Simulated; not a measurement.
Program: an electronic-structure code.

input.yaml

```yaml
crystal:
  lattice:
    - [-2.456195, 4.254255, 5.40385]
    - [4.91239, 0.0, 5.40385]
    - [4.91239, 8.508509, 0.0]
  atoms:
    - { symbol: Si, position: [0.09168873, 0.57868699, 0.94904633] }
    - { symbol: Si, position: [0.38595967, 0.94543235, 0.03382329] }
    - { symbol: Si, position: [-0.00662499, -0.00789096, 0.27577886] }
    - { symbol: O, position: [0.314006, 0.46094618, 0.98106863] }
    - { symbol: O, position: [0.94733043, 0.4548091, 0.11341142], spin: 0.12 }
    - { symbol: O, position: [0.91508276, 0.17024056, 0.3595929] }
    - { symbol: O, position: [0.16601703, 0.0418923, 0.12249304] }
    - { symbol: O, position: [0.55318709, 0.98954217, 0.09123191] }
    - { symbol: O, position: [0.58021533, 0.3220476, 0.13749226] }
    - { symbol: Si, position: [0.10719166, 0.55066765, 0.45218397] }
    - { symbol: Si, position: [0.39267357, 0.94752339, 0.53577705] }
    - { symbol: Si, position: [0.00865136, 0.0016562, 0.76366844] }
    - { symbol: O, position: [0.33144267, 0.45600421, 0.47431924] }
    - { symbol: O, position: [0.93589094, 0.50244196, 0.60538437] }
    - { symbol: O, position: [0.92438233, 0.1871533, 0.8420547] }
    - { symbol: O, position: [0.16890126, 0.06600835, 0.60466296] }
    - { symbol: O, position: [0.56248308, 0.98803851, 0.58703797] }
    - { symbol: O, position: [0.58626063, 0.31659721, 0.64079827] }
    - { symbol: Si, position: [0.58932962, 0.08767291, 0.20596873] }
    - { symbol: Si, position: [0.90960723, 0.40782439, 0.2929533] }
    - { symbol: Si, position: [0.5059106, 0.50617074, 0.51383052] }
    - { symbol: O, position: [0.80979072, 0.96560621, 0.23010281] }
    - { symbol: O, position: [0.41941986, 0.04467866, 0.35777267] }
    - { symbol: O, position: [0.421849, 0.70768471, 0.57140069] }
    - { symbol: O, position: [0.69045233, 0.53600103, 0.36432332] }
    - { symbol: O, position: [0.08298323, 0.4624174, 0.32994895] }
    - { symbol: O, position: [0.07896393, 0.79111278, 0.39021377] }
    - { symbol: Si, position: [0.60127929, 0.07764766, 0.70220152] }
    - { symbol: Si, position: [0.9032664, 0.42870627, 0.78555544] }
    - { symbol: Si, position: [0.49578868, 0.50923094, 0.00964657] }
    - { symbol: O, position: [0.82206669, 0.96296608, 0.72874462] }
    - { symbol: O, position: [0.42661018, 0.04371709, 0.85701506] }
    - { symbol: O, position: [0.42090924, 0.70491628, 0.07605724] }
    - { symbol: O, position: [0.67736325, 0.54002286, 0.85999186] }
    - { symbol: O, position: [0.07242249, 0.48415751, 0.82584345] }
    - { symbol: O, position: [0.14731638, 0.80414318, 0.85122818], spin: 0.1 }
    - { symbol: Cu, position: [0.79853102, 0.77594874, 0.05028118], spin: 0.09 }
magnetization:
  spin_polarized: true
basis:
  ecutwfc: 420.0
kpoints:
  mp_grid: { grid: [2, 2, 2] }
hamiltonian:
  xc: pbesol
  pseudopotentials: { kind: paw, paw: { folder: soft_1 } }
scf:
  occupations: { method: fermi_dirac, width: 0.02 }
  lower_state_search: "off"
  max_iter: 72
neb:
  images: 3
  f_tol: 0.05
  max_iterations: 8
  order_check: false
  spring: 0.05
  optimiser: fire
  final_atoms:
    - { symbol: Si, position_ang: [0.10547249, 0.55239403, 0.94683161] }
    - { symbol: Si, position_ang: [0.40292507, 0.95001177, 0.03626974] }
    - { symbol: Si, position_ang: [0.01450434, -0.0009309, 0.26457756] }
    - { symbol: O, position_ang: [0.33119569, 0.4806865, 0.96364869] }
    - { symbol: O, position_ang: [0.93765462, 0.50250715, 0.1027209] }
    - { symbol: O, position_ang: [0.91834162, 0.18938688, 0.3419375] }
    - { symbol: O, position_ang: [0.21037077, 0.08119477, 0.13627708] }
    - { symbol: O, position_ang: [0.59038573, 0.99136041, 0.06990766] }
    - { symbol: O, position_ang: [0.57144953, 0.32033515, 0.14308504] }
    - { symbol: Si, position_ang: [0.1032775, 0.56769721, 0.44728312] }
    - { symbol: Si, position_ang: [0.38594386, 0.9394372, 0.52774112] }
    - { symbol: Si, position_ang: [-0.01782531, 9.156e-05, 0.75634769] }
    - { symbol: O, position_ang: [0.32629245, 0.45724587, 0.46940187] }
    - { symbol: O, position_ang: [0.93550084, 0.51154745, 0.6029326] }
    - { symbol: O, position_ang: [0.91184992, 0.1869928, 0.83072964] }
    - { symbol: O, position_ang: [0.16022822, 0.04008997, 0.6081488] }
    - { symbol: O, position_ang: [0.5429096, 0.99528261, 0.5812005] }
    - { symbol: O, position_ang: [0.57803627, 0.31448871, 0.63791616] }
    - { symbol: Si, position_ang: [0.59100284, 0.08131484, 0.2002069] }
    - { symbol: Si, position_ang: [0.90409921, 0.42660315, 0.28404554] }
    - { symbol: Si, position_ang: [0.50175275, 0.5043746, 0.50954065] }
    - { symbol: O, position_ang: [0.80411037, 0.97485452, 0.2431359] }
    - { symbol: O, position_ang: [0.4155173, 0.02830086, 0.34979263] }
    - { symbol: O, position_ang: [0.41671599, 0.69867902, 0.57665299] }
    - { symbol: O, position_ang: [0.68308196, 0.5441531, 0.3609579] }
    - { symbol: O, position_ang: [0.07318658, 0.48455972, 0.32467152] }
    - { symbol: O, position_ang: [0.08120222, 0.80731714, 0.39851363] }
    - { symbol: Si, position_ang: [0.58145105, 0.0781168, 0.69915065] }
    - { symbol: Si, position_ang: [0.90516256, 0.42530217, 0.78120111] }
    - { symbol: Si, position_ang: [0.50624761, 0.5142685, 0.01392197] }
    - { symbol: O, position_ang: [0.80290194, 0.95807969, 0.72028459] }
    - { symbol: O, position_ang: [0.41601527, 0.03865217, 0.85825442] }
    - { symbol: O, position_ang: [0.44150601, 0.70614937, 0.08179124] }
    - { symbol: O, position_ang: [0.69114534, 0.54202069, 0.86585661] }
    - { symbol: O, position_ang: [0.08504928, 0.4563731, 0.8280477] }
    - { symbol: O, position_ang: [0.05862471, 0.79866245, 0.88107429] }
    - { symbol: Cu, position_ang: [1.03789272, 0.86362146, 0.06989988] }
```

Run as:

```bash
$ dft run input.yaml --threads 4 --pin off --max-ram 10240MiB --backend cpu --events-out ev --progress --plain --runs-dir out
```

**Question.** Does this input run?

**Answer.** The input was rejected before any iteration.

```
Error: 37 input errors — fix all and re-run
  1. invalid value for `neb.final_atoms`: atom 0 takes position alone, and under basis.gaussian position_ang alone
  2. invalid value for `neb.final_atoms`: atom 1 takes position alone, and under basis.gaussian position_ang alone
  3. invalid value for `neb.final_atoms`: atom 2 takes position alone, and under basis.gaussian position_ang alone
  4. invalid value for `neb.final_atoms`: atom 3 takes position alone, and under basis.gaussian position_ang alone
  5. invalid value for `neb.final_atoms`: atom 4 takes position alone, and under basis.gaussian position_ang alone
  6. invalid value for `neb.final_atoms`: atom 5 takes position alone, and under basis.gaussian position_ang alone
  7. invalid value for `neb.final_atoms`: atom 6 takes position alone, and under basis.gaussian position_ang alone
[...]
 35. invalid value for `neb.final_atoms`: atom 34 takes position alone, and under basis.gaussian position_ang alone
 36. invalid value for `neb.final_atoms`: atom 35 takes position alone, and under basis.gaussian position_ang alone
 37. invalid value for `neb.final_atoms`: atom 36 takes position alone, and under basis.gaussian position_ang alone
```

Time and hardware: the PBEsol path search behind this (37 atoms in its input) lasted 0.03 s of wall time on 4 threads of Arm Neoverse V1. The host was shared, so the time is rough. The program was a development build.
